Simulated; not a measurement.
**C2H5GeN: inputs that go wrong**

Aim: try 3 inputs for C2H5GeN as typed, read how each ends, and find what has to change.

Method: the settings change from run to run; program: unnamed code, Gaussian basis.

**1. The molecule**

The geometry comes from an earlier relaxation with PBE0-D4 in a triple-zeta def2 set; it is a stationary point, not always the lowest conformer.

SMILES `[CH]1=N[CH2][GeH2]1`, 9 atoms, charge 0, spin multiplicity 1.

Atoms are counted from 1 here; the program's logs count them from 0.

Bond lengths: C1–N2 1.275 Å, C1–Ge4 1.968 Å, C1–H5 1.090 Å, N2–C3 1.474 Å, C3–Ge4 1.995 Å, C3–H6 1.092 Å, C3–H7 1.092 Å, Ge4–H8 1.542 Å, Ge4–H9 1.542 Å. Angles: N2–C1–Ge4 97.0°, N2–C1–H5 121.5°, Ge4–C1–H5 141.5°, C1–N2–C3 105.9°, N2–C3–Ge4 89.7°, N2–C3–H6 111.3°, N2–C3–H7 111.3°, Ge4–C3–H6 117.4°, Ge4–C3–H7 117.4°, H6–C3–H7 108.5°, C1–Ge4–C3 67.4°, C1–Ge4–H8 118.6°, C1–Ge4–H9 118.6°, C3–Ge4–H8 119.4°, C3–Ge4–H9 119.4°, H8–Ge4–H9 108.7°.

**2. Input 1**

in.yaml

```yaml
crystal:
  periodic: [false, false, false]
  atoms:
    - {symbol: C, position_ang: [-0.696023, 0.390731, -1.074738]}
    - {symbol: N, position_ang: [0.548649, 0.663596, -1.131620]}
    - {symbol: C, position_ang: [1.132516, 0.153780, 0.121598]}
    - {symbol: Ge, position_ang: [-0.671044, -0.482905, 0.688885]}
    - {symbol: H, position_ang: [-1.375523, 0.659940, -1.883637]}
    - {symbol: H, position_ang: [1.893604, -0.603636, -0.074833]}
    - {symbol: H, position_ang: [1.586980, 0.957932, 0.703246]}
    - {symbol: H, position_ang: [-0.948287, -1.997681, 0.766638]}
    - {symbol: H, position_ang: [-1.382271, 0.211944, 1.867359]}
basis:
  gaussian: {orbitals: aug-pcseg-2}
hamiltonian: {xc: {name: HF}}
correlation: {method: mp2, frozen_orbitals: {C: 0}}
output: {forces: true}
```

Command:

```
$ dft run in.yaml --threads 2 --pin off --events-out ev --progress --plain --max-ram 4352MiB
```

The program printed:

```text
Functional definition: HF
  name "HF"
  cite "Fock, Z. Phys. 61, 126 (1930) doi:10.1007/BF01340294"
  parent pbe
  exchange = exact_x
  correlation = 0
Error: "frozen_orbitals" has no count for N
```

It took 0.05 s on 2 threads of AMD EPYC 9B45, shared host.

Diagnosis: The program refused the input. Frozen orbitals are typed for one element alone, and the program wants a count for each. To mend it, leave frozen_orbitals out, or give every element a count that its core really has.

**3. Input 2**

in.yaml

```yaml
crystal:
  periodic: [false, false, false]
  atoms:
    - {symbol: C, position_ang: [-1.408752, 0.790840, -2.175269]}
    - {symbol: N, position_ang: [1.110465, 1.343118, -2.290399]}
    - {symbol: C, position_ang: [2.292212, 0.311252, 0.246114]}
    - {symbol: Ge, position_ang: [-1.358194, -0.977400, 1.394303]}
    - {symbol: H, position_ang: [-2.784058, 1.335718, -3.812481]}
    - {symbol: H, position_ang: [3.832654, -1.221760, -0.151461]}
    - {symbol: H, position_ang: [3.212047, 1.938854, 1.423370]}
    - {symbol: H, position_ang: [-1.919333, -4.043305, 1.551675]}
    - {symbol: H, position_ang: [-2.797717, 0.428975, 3.779535]}
basis:
  gaussian: {orbitals: def2-TZVPP}
hamiltonian: {xc: {name: BLYP}, dispersion: d4, pseudopotentials: {relativity: scalar}}
output: {forces: true}
```

The command is unchanged.

The program printed, shortened:

```text
Functional definition: BLYP
  name "BLYP"
  cite "Becke, Phys. Rev. A 38, 3098 (1988) doi:10.1103/PhysRevA.38.3098"
  cite "Lee, Yang & Parr, Phys. Rev. B 37, 785 (1988) doi:10.1103/PhysRevB.37.785"
[...]
1168 factors; their error is unknown
[...]
mean field -60600.63299914 eV, -2227.0321861341 hartree, gradient 9.5e-6 eV, S^2 0.000000; 8 other end points of the search recorded, 0 dependent functions left out
[...]
reference -60600.63352434 eV, -2227.0322054348 hartree; 28, 28 occupied and 183, 183 virtual orbitals, 1168 factors
Total energy: -60600.91838165 eV, -2227.0426737477 hartree
Relativity: scalar
Atom 0 at    -1.408752     0.790840    -2.175269 Å, force     1.359167     0.910556    -1.292113 eV/Å
Atom 1 at     1.110465     1.343118    -2.290399 Å, force    -2.387209    -0.933072     0.931560 eV/Å
Atom 2 at     2.292212     0.311252     0.246114 Å, force     1.715953     0.360384    -0.047145 eV/Å
Atom 3 at    -1.358194    -0.977400     1.394303 Å, force    -0.495848    -0.419388     0.646156 eV/Å
Atom 4 at    -2.784058     1.335718    -3.812481 Å, force     1.475747    -0.495742     1.577590 eV/Å
Atom 5 at     3.832654    -1.221760    -0.151461 Å, force    -1.560840     1.666089     0.459952 eV/Å
Atom 6 at     3.212047     1.938854     1.423370 Å, force    -0.888840    -1.755902    -1.245220 eV/Å
Atom 7 at    -1.919333    -4.043305     1.551675 Å, force     0.209381     1.257927    -0.054904 eV/Å
Atom 8 at    -2.797717     0.428975     3.779535 Å, force     0.572489    -0.590853    -0.975876 eV/Å
Dipole moment:    -0.228944    -0.182442     0.275909 e Å
```

Wall time 7.5 s (2 threads of AMD EPYC 9B45, shared host).

Diagnosis: The run converged, but a converged run isn't a right one. The geometry is stretched to more than twice its size. The shortest distance is 2.21 Å (C1–H5), against 1.09 Å in the relaxed molecule. Its energy is no property of the relaxed molecule. To mend it, use the relaxed coordinates.

**4. Input 3**

in.yaml

```yaml
crystal:
  periodic: [false, false, false]
  atoms:
    - {symbol: C, position_ang: [0.548649, 0.663596, -1.081620]}
    - {symbol: N, position_ang: [0.548649, 0.663596, -1.131620]}
    - {symbol: C, position_ang: [1.132516, 0.153780, 0.121598]}
    - {symbol: Ge, position_ang: [-0.671044, -0.482905, 0.688885]}
    - {symbol: H, position_ang: [-1.375523, 0.659940, -1.883637]}
    - {symbol: H, position_ang: [1.893604, -0.603636, -0.074833]}
    - {symbol: H, position_ang: [1.586980, 0.957932, 0.703246]}
    - {symbol: H, position_ang: [-0.948287, -1.997681, 0.766638]}
    - {symbol: H, position_ang: [-1.382271, 0.211944, 1.867359]}
basis:
  gaussian: {orbitals: cc-pVTZ-DK, fitting: {mean_field: def2-universal-jkfit}}
hamiltonian: {xc: {name: PBE-QIDH}}
accuracy: high
```

Launched as before.

The program printed, shortened:

```text
Functional definition: PBE-QIDH
  name "PBE-QIDH"
  cite "Brémond, Sancho-García, Pérez-Jiménez & Adamo, J. Chem. Phys. 141, 031101 (2014) doi:10.1063/1.4890314"
  cite "Perdew, Burke & Ernzerhof, Phys. Rev. Lett. 77, 3865 (1996) doi:10.1103/PhysRevLett.77.3865"
[...]
583 factors; integrals over basis functions are off by at most 1.3e0 eV
[...]
mean field -51674.35108630 eV, -1898.9973762885 hartree, gradient 9.3e-8 eV, S^2 0.000000; 0 other end points of the search recorded, 0 dependent functions left out; unrestricted orbitals would lower it
12 core orbitals not correlated: weight in the atoms' cores, before any rotation towards them, 0.649 or more for the frozen orbitals, at most 0.094 for the correlated occupied ones
reference -51674.35108744 eV, -1898.9973763302 hartree; 16, 16 occupied and 175, 175 virtual orbitals, 583 factors
second order -17.15146059 eV of doubles, -0.00000000 eV of singles
Total energy: -51680.06824097 eV, -1899.2074778473 hartree
Relativity: scalar
```

It took 8 s on 2 threads of AMD EPYC 9B45, shared host.

**Diagnosis.** It ended without an error, which proves nothing about the input. One atom was put on top of another. The shortest distance is 0.05 Å (C1–N2), against 1.09 Å in the relaxed molecule. Its energy is no property of the relaxed molecule. Cure: restore the atom's position.

**5. Summary**

| input | level | ended | cause | time |
| --- | --- | --- | --- | --- |
| 1 | MP2/aug-pcseg-2 | refused | frozen orbitals are typed for one element alone, and the program wants a count for each | 0.05 s |
| 2 | BLYP/def2-TZVPP | converged | the geometry is stretched to more than twice its size | 7.5 s |
| 3 | PBE-QIDH/cc-pVTZ-DK | converged | one atom was put on top of another | 8 s |

1 refused, 2 converged. A refusal costs next to no computing time. The dangerous case is the input that converges on a wrong geometry, charge, spin, basis or grid: often only a look at the input shows it.
